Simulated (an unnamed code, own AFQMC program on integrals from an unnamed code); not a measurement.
# The molybdenum atom (septet): quantum Monte Carlo beside coupled cluster, def2-TZVPP

How near does AFQMC come to the top of the ladder for the molybdenum atom (septet)?

Program: unnamed code, Gaussian basis, and an in-house AFQMC program on its integrals; all values are calculated. Level of theory: def2-TZVPP, frozen cores. These are calculated values, not measurements.

The runs, in order: PBE (unrestricted); r2SCAN (unrestricted); PBE0 (unrestricted); B3LYP (unrestricted); wB97M-V (unrestricted); B2PLYP (unrestricted); CCSD(T) on UHF; CCSDT(Q) on UHF; Phaseless AFQMC, CISD trial on UHF; Phaseless AFQMC, single-determinant trial on UHF; Free-projection AFQMC, CISD trial on UHF.

1 further run of the same task is left out (it didn't finish).

## 1. The atom

A free atom, in its lowest state of this spin that the program finds. No spin-orbit coupling is included. Elements past krypton take def2 core potentials.

1 atom, charge 0, spin multiplicity 7.

## 2. PBE (unrestricted)

The input, in.yaml:

```yaml
crystal:
  periodic: [false, false, false]
  atoms:
    - {symbol: Mo, position_ang: [0.000000, 0.000000, 0.000000]}
basis:
  gaussian: {orbitals: def2-TZVPP}
magnetization: {spin_polarized: true, initial_magnetization: 6}
hamiltonian: {xc: {name: PBE}}
output: {orbitals: {seedname: orbitals}}
```

Run with:

```sh
> dft run in.yaml --threads 1 --pin off --events-out ev --progress --plain --max-ram 8192MiB --backend cpu
```

Log:

```text
Functional definition: PBE
  name "PBE"
  cite "Perdew, Burke & Ernzerhof, Phys. Rev. Lett. 77, 3865 (1996) doi:10.1103/PhysRevLett.77.3865"
  parent pbe
  parameter kappa = 0.804
  parameter beta = 0.06672455060314922
  exchange = pbe_x(kappa = kappa, mu = beta*pi^2/3)
  correlation = pbe_c(beta = beta)
299 factors; their error is unknown
mean field evaluation 1: about -1851.8633 eV, gradient 2.0e1 eV
mean field evaluation 2: about -1850.1624 eV, gradient 2.8e1 eV
mean field evaluation 4: about -1853.7537 eV, gradient 1.1e-1 eV
mean field evaluation 8: about -1853.7510 eV, gradient 4.6e-6 eV
mean field -1853.75097313 eV, -68.1240917449 hartree, gradient 4.3e-6 eV, S^2 12.000376; 0 other end points of the search recorded, 0 dependent functions left out
reference -1853.75100783 eV, -68.1240930203 hartree; 10, 4 occupied and 46, 52 virtual orbitals, 299 factors
Total energy: -1853.75100783 eV, -68.1240930203 hartree
```

Run time: 0.7 s. Hardware: 1 thread of AMD EPYC 7R13 (Zen 3), shared host; peak memory 1.6 GiB.

From the report: ⟨S²⟩ of the determinant 12.000 (pure septet: 12.00).

## 3. r2SCAN (unrestricted)

Changes to in.yaml since step 2:

```diff
@@ -7,3 +7,2 @@
 magnetization: {spin_polarized: true, initial_magnetization: 6}
-hamiltonian: {xc: {name: PBE}}
-output: {orbitals: {seedname: orbitals}}
+hamiltonian: {xc: {name: r2SCAN}}
```

Same command.

Log:

```text
Functional definition: r2SCAN
  name "r2SCAN"
  cite "Furness, Kaplan, Ning, Perdew & Sun, J. Phys. Chem. Lett. 11, 8208 (2020) doi:10.1021/acs.jpclett.0c02405"
  cite "Furness, Kaplan, Ning, Perdew & Sun, J. Phys. Chem. Lett. 11, 9248 (2020) doi:10.1021/acs.jpclett.0c03077"
  parent r2scan
  parameter k0 = 0.174
  parameter k1 = 0.065
  parameter a1 = 4.9479
  exchange = r2scan_x(k0 = k0, k1 = k1, a1 = a1)
  correlation = r2scan_c
299 factors; their error is unknown
mean field evaluation 1: about -1852.8475 eV, gradient 1.9e1 eV
mean field evaluation 2: about -1852.1546 eV, gradient 2.3e1 eV
mean field evaluation 4: about -1854.5449 eV, gradient 1.1e-1 eV
mean field evaluation 8: about -1854.5421 eV, gradient 1.3e-3 eV
mean field -1854.54205374 eV, -68.1531634211 hartree, gradient 9.9e-6 eV, S^2 12.000972; 0 other end points of the search recorded, 0 dependent functions left out
reference -1854.54207155 eV, -68.1531640759 hartree; 10, 4 occupied and 46, 52 virtual orbitals, 299 factors
Total energy: -1854.54207155 eV, -68.1531640759 hartree
```

Run time: 1.4 s. Hardware: 1 thread of AMD EPYC 7R13 (Zen 3), shared host; peak memory 1.6 GiB.

From the report: ⟨S²⟩ of the determinant 12.001 (pure septet: 12.00).

## 4. PBE0 (unrestricted)

Changes to in.yaml since step 3:

```diff
@@ -7,2 +7,3 @@
 magnetization: {spin_polarized: true, initial_magnetization: 6}
-hamiltonian: {xc: {name: r2SCAN}}
+hamiltonian: {xc: {name: PBE0}}
+output: {orbitals: {seedname: orbitals}}
```

The command is unchanged.

Log:

```text
Functional definition: PBE0
  name "PBE0"
  cite "Adamo & Barone, J. Chem. Phys. 110, 6158 (1999) doi:10.1063/1.478522"
  cite "Perdew, Burke & Ernzerhof, Phys. Rev. Lett. 77, 3865 (1996) doi:10.1103/PhysRevLett.77.3865"
  parent pbe
  parameter a = 0.25
  parameter kappa = 0.804
  parameter beta = 0.06672455060314922
  exchange = (1 - a)*pbe_x(kappa = kappa, mu = beta*pi^2/3) + a*exact_x
  correlation = pbe_c(beta = beta)
369 factors; their error is unknown
mean field evaluation 1: about -1851.7421 eV, gradient 1.8e1 eV
mean field evaluation 2: about -1851.8285 eV, gradient 1.8e1 eV
mean field evaluation 4: about -1853.1288 eV, gradient 2.6e-2 eV
mean field evaluation 8: about -1853.2133 eV, gradient 1.8e-3 eV
mean field -1853.21326544 eV, -68.1043313518 hartree, gradient 8.1e-5 eV, S^2 12.000699; 0 other end points of the search recorded, 0 dependent functions left out
reference -1853.21329090 eV, -68.1043322874 hartree; 10, 4 occupied and 46, 52 virtual orbitals, 369 factors
Total energy: -1853.21329090 eV, -68.1043322874 hartree
```

Wall time 0.79 s (1 thread of AMD EPYC 7R13 (Zen 3), shared host); peak memory 1.6 GiB.

From the report: ⟨S²⟩ of the determinant 12.001 (pure septet: 12.00).

## 5. B3LYP (unrestricted)

Changes to in.yaml since step 4:

```diff
@@ -7,3 +7,2 @@
 magnetization: {spin_polarized: true, initial_magnetization: 6}
-hamiltonian: {xc: {name: PBE0}}
-output: {orbitals: {seedname: orbitals}}
+hamiltonian: {xc: {name: B3LYP}}
```

Same command.

Log:

```text
Functional definition: B3LYP
  name "B3LYP"
  cite "Stephens, Devlin, Chabalowski & Frisch, J. Phys. Chem. 98, 11623 (1994) doi:10.1021/j100096a001"
  cite "Becke, Phys. Rev. A 38, 3098 (1988) doi:10.1103/PhysRevA.38.3098"
  cite "Lee, Yang & Parr, Phys. Rev. B 37, 785 (1988) doi:10.1103/PhysRevB.37.785"
  cite "Vosko, Wilk & Nusair, Can. J. Phys. 58, 1200 (1980) doi:10.1139/p80-159"
  parameter a0 = 0.2
  parameter ax = 0.72
  parameter ac = 0.81
  exchange = (1 - a0 - ax)*slater_x + ax*b88_x + a0*exact_x
  correlation = (1 - ac)*vwn_rpa_c + ac*lyp_c
362 factors; their error is unknown
mean field evaluation 1: about -1852.1001 eV, gradient 1.9e1 eV
mean field evaluation 2: about -1851.8564 eV, gradient 2.1e1 eV
mean field evaluation 4: about -1853.6613 eV, gradient 5.0e-2 eV
mean field evaluation 8: about -1853.7288 eV, gradient 1.3e-3 eV
mean field -1853.72884398 eV, -68.1232785138 hartree, gradient 5.4e-6 eV, S^2 12.000155; 0 other end points of the search recorded, 0 dependent functions left out
reference -1853.72901103 eV, -68.1232846528 hartree; 10, 4 occupied and 46, 52 virtual orbitals, 362 factors
Total energy: -1853.72901103 eV, -68.1232846528 hartree
```

It took 0.91 s on 1 thread of AMD EPYC 7R13 (Zen 3), shared host; peak memory 1.6 GiB.

From the report: ⟨S²⟩ of the determinant 12.000 (pure septet: 12.00).

## 6. wB97M-V (unrestricted)

Changes to in.yaml since step 5:

```diff
@@ -7,2 +7,3 @@
 magnetization: {spin_polarized: true, initial_magnetization: 6}
-hamiltonian: {xc: {name: B3LYP}}
+hamiltonian: {xc: {name: wB97M-V}}
+output: {orbitals: {seedname: orbitals}}
```

Same command.

Log, shortened:

```text
Functional definition: wB97M-V
  name "wB97M-V"
  cite "Mardirossian & Head-Gordon, J. Chem. Phys. 144, 214110 (2016) doi:10.1063/1.4952647"
  cite "Becke, J. Chem. Phys. 107, 8554 (1997) doi:10.1063/1.475007"
  cite "Vydrov & Van Voorhis, J. Chem. Phys. 133, 244103 (2010) doi:10.1063/1.3521275"
  # Of w^i u^j: cxij and so on, Table III.
[...]
  gx(w, u) = 1 - cx + cx01*u + cx10*w
  gss(w, u) = css00 + css04*u^4 + css10*w + css20*w^2 + css43*w^4*u^3
  gos(w, u) = cos00 + cos10*w + (cos20 + cos21*u)*w^2 + (cos60 + cos61*u)*w^6
[...]
      + integral(e_c_pw_mod_opposite_spin*gos(b97_w_opposite, b97_u_opposite)) + vv10(b, c)
326 factors; their error is unknown
73 factors; integrals over basis functions are off by at most 1.3e-4 eV
[...]
mean field -1850.74004221 eV, -68.0134420746 hartree, gradient 2.4e-5 eV, S^2 12.001230; 0 other end points of the search recorded, 0 dependent functions left out
reference -1850.74007249 eV, -68.0134431875 hartree; 10, 4 occupied and 46, 52 virtual orbitals, 326 factors
Total energy: -1850.74007249 eV, -68.0134431875 hartree
```

Wall time 2.4 s (1 thread of AMD EPYC 7R13 (Zen 3), shared host); peak memory 1.6 GiB.

From the report: ⟨S²⟩ of the determinant 12.001 (pure septet: 12.00).

## 7. B2PLYP (unrestricted)

Changes to in.yaml since step 6:

```diff
@@ -7,3 +7,3 @@
 magnetization: {spin_polarized: true, initial_magnetization: 6}
-hamiltonian: {xc: {name: wB97M-V}}
-output: {orbitals: {seedname: orbitals}}
+hamiltonian: {xc: {name: B2PLYP}}
+correlation: {electrons: outside_noble_gas}
```

The command is unchanged.

Log, shortened:

```text
Functional definition: B2PLYP
  name "B2PLYP"
  cite "Grimme, J. Chem. Phys. 124, 034108 (2006) doi:10.1063/1.2148954"
  cite "Becke, Phys. Rev. A 38, 3098 (1988) doi:10.1103/PhysRevA.38.3098"
  cite "Lee, Yang & Parr, Phys. Rev. B 37, 785 (1988) doi:10.1103/PhysRevB.37.785"
[...]
376 factors; integrals over basis functions are off by at most 1.9e-4 eV
[...]
mean field -1847.60358734 eV, -67.8981794840 hartree, gradient 1.6e-6 eV, S^2 12.000634; 0 other end points of the search recorded, 0 dependent functions left out
4 core orbitals not correlated: weight in the atoms' cores, before any rotation towards them, 1.000 or more for the frozen orbitals, at most 0.000 for the correlated occupied ones
reference -1847.60369239 eV, -67.8981833445 hartree; 6, 0 occupied and 46, 52 virtual orbitals, 376 factors
second order -2.52293699 eV of doubles, -0.00000000 eV of singles
Total energy: -1848.28488538 eV, -67.9232167251 hartree
```

Run time: 1 s. Hardware: 1 thread of AMD EPYC 7R13 (Zen 3), shared host; peak memory 1.6 GiB.

From the report: ⟨S²⟩ of the determinant 12.001 (pure septet: 12.00).

## 8. CCSD(T) on UHF

The input, in.yaml:

```yaml
crystal:
  periodic: [false, false, false]
  atoms:
    - {symbol: Mo, position_ang: [0.000000, 0.000000, 0.000000]}
basis:
  gaussian: {orbitals: def2-TZVPP}
magnetization: {spin_polarized: true, initial_magnetization: 6}
correlation: {method: ccsd_t, electrons: outside_noble_gas, hamiltonian_folder: ham}
```

Run with:

```sh
> dft run in.yaml --threads 1 --pin off --events-out ev --progress --plain --max-ram 24576MiB --backend cuda --devices 0, --max-vram 18GiB
```

Log, shortened:

```text
Functional definition: HF
  name "HF"
  cite "Fock, Z. Phys. 61, 126 (1930) doi:10.1007/BF01340294"
  parent pbe
[...]
376 factors; integrals over basis functions are off by at most 1.9e-4 eV
[...]
mean field -1838.58129566 eV, -67.5666163803 hartree, gradient 9.1e-6 eV, S^2 12.002774; 1 other end points of the search recorded, 0 dependent functions left out
determinant -1838.58129566 eV, -67.5666163803 hartree, with singles and doubles -1840.91745234 eV, -67.6524685548 hartree
determinant -1835.70206087 eV, -67.4608064535 hartree, with singles and doubles -1837.60584047 eV, -67.5307690632 hartree
4 core orbitals not correlated: weight in the atoms' cores, before any rotation towards them, 1.000 or more for the frozen orbitals, at most 0.000 for the correlated occupied ones
reference -1838.58129566 eV, -67.5666163803 hartree; 6, 0 occupied and 46, 52 virtual orbitals, 376 factors
second order -2.09943077 eV of doubles, -0.00000000 eV of singles
cycle   1  -2.31118469 eV  change   -2.3e-1 eV  update   1.1e-2
[...]
cycle   7  -2.31395062 eV  change    1.5e-7 eV  update   1.7e-6
perturbative correction -0.05728233 eV, -0.0021050867 hartree
Total energy: -1840.95252861 eV, -67.6537575839 hartree
```

Run time: 25 s. Hardware: 1 × NVIDIA H100 80GB HBM3 with 1 thread of AMD EPYC 7R13 (Zen 3), shared host; peak host memory 1.6 GiB.

From the report: ⟨S²⟩ of the determinant 12.003 (pure septet: 12.00); correlation -2.3712 eV; T1 0.010; largest double amplitude 0.03.

This run also writes the integrals to the folder ham.

[end of part 1 of 2]
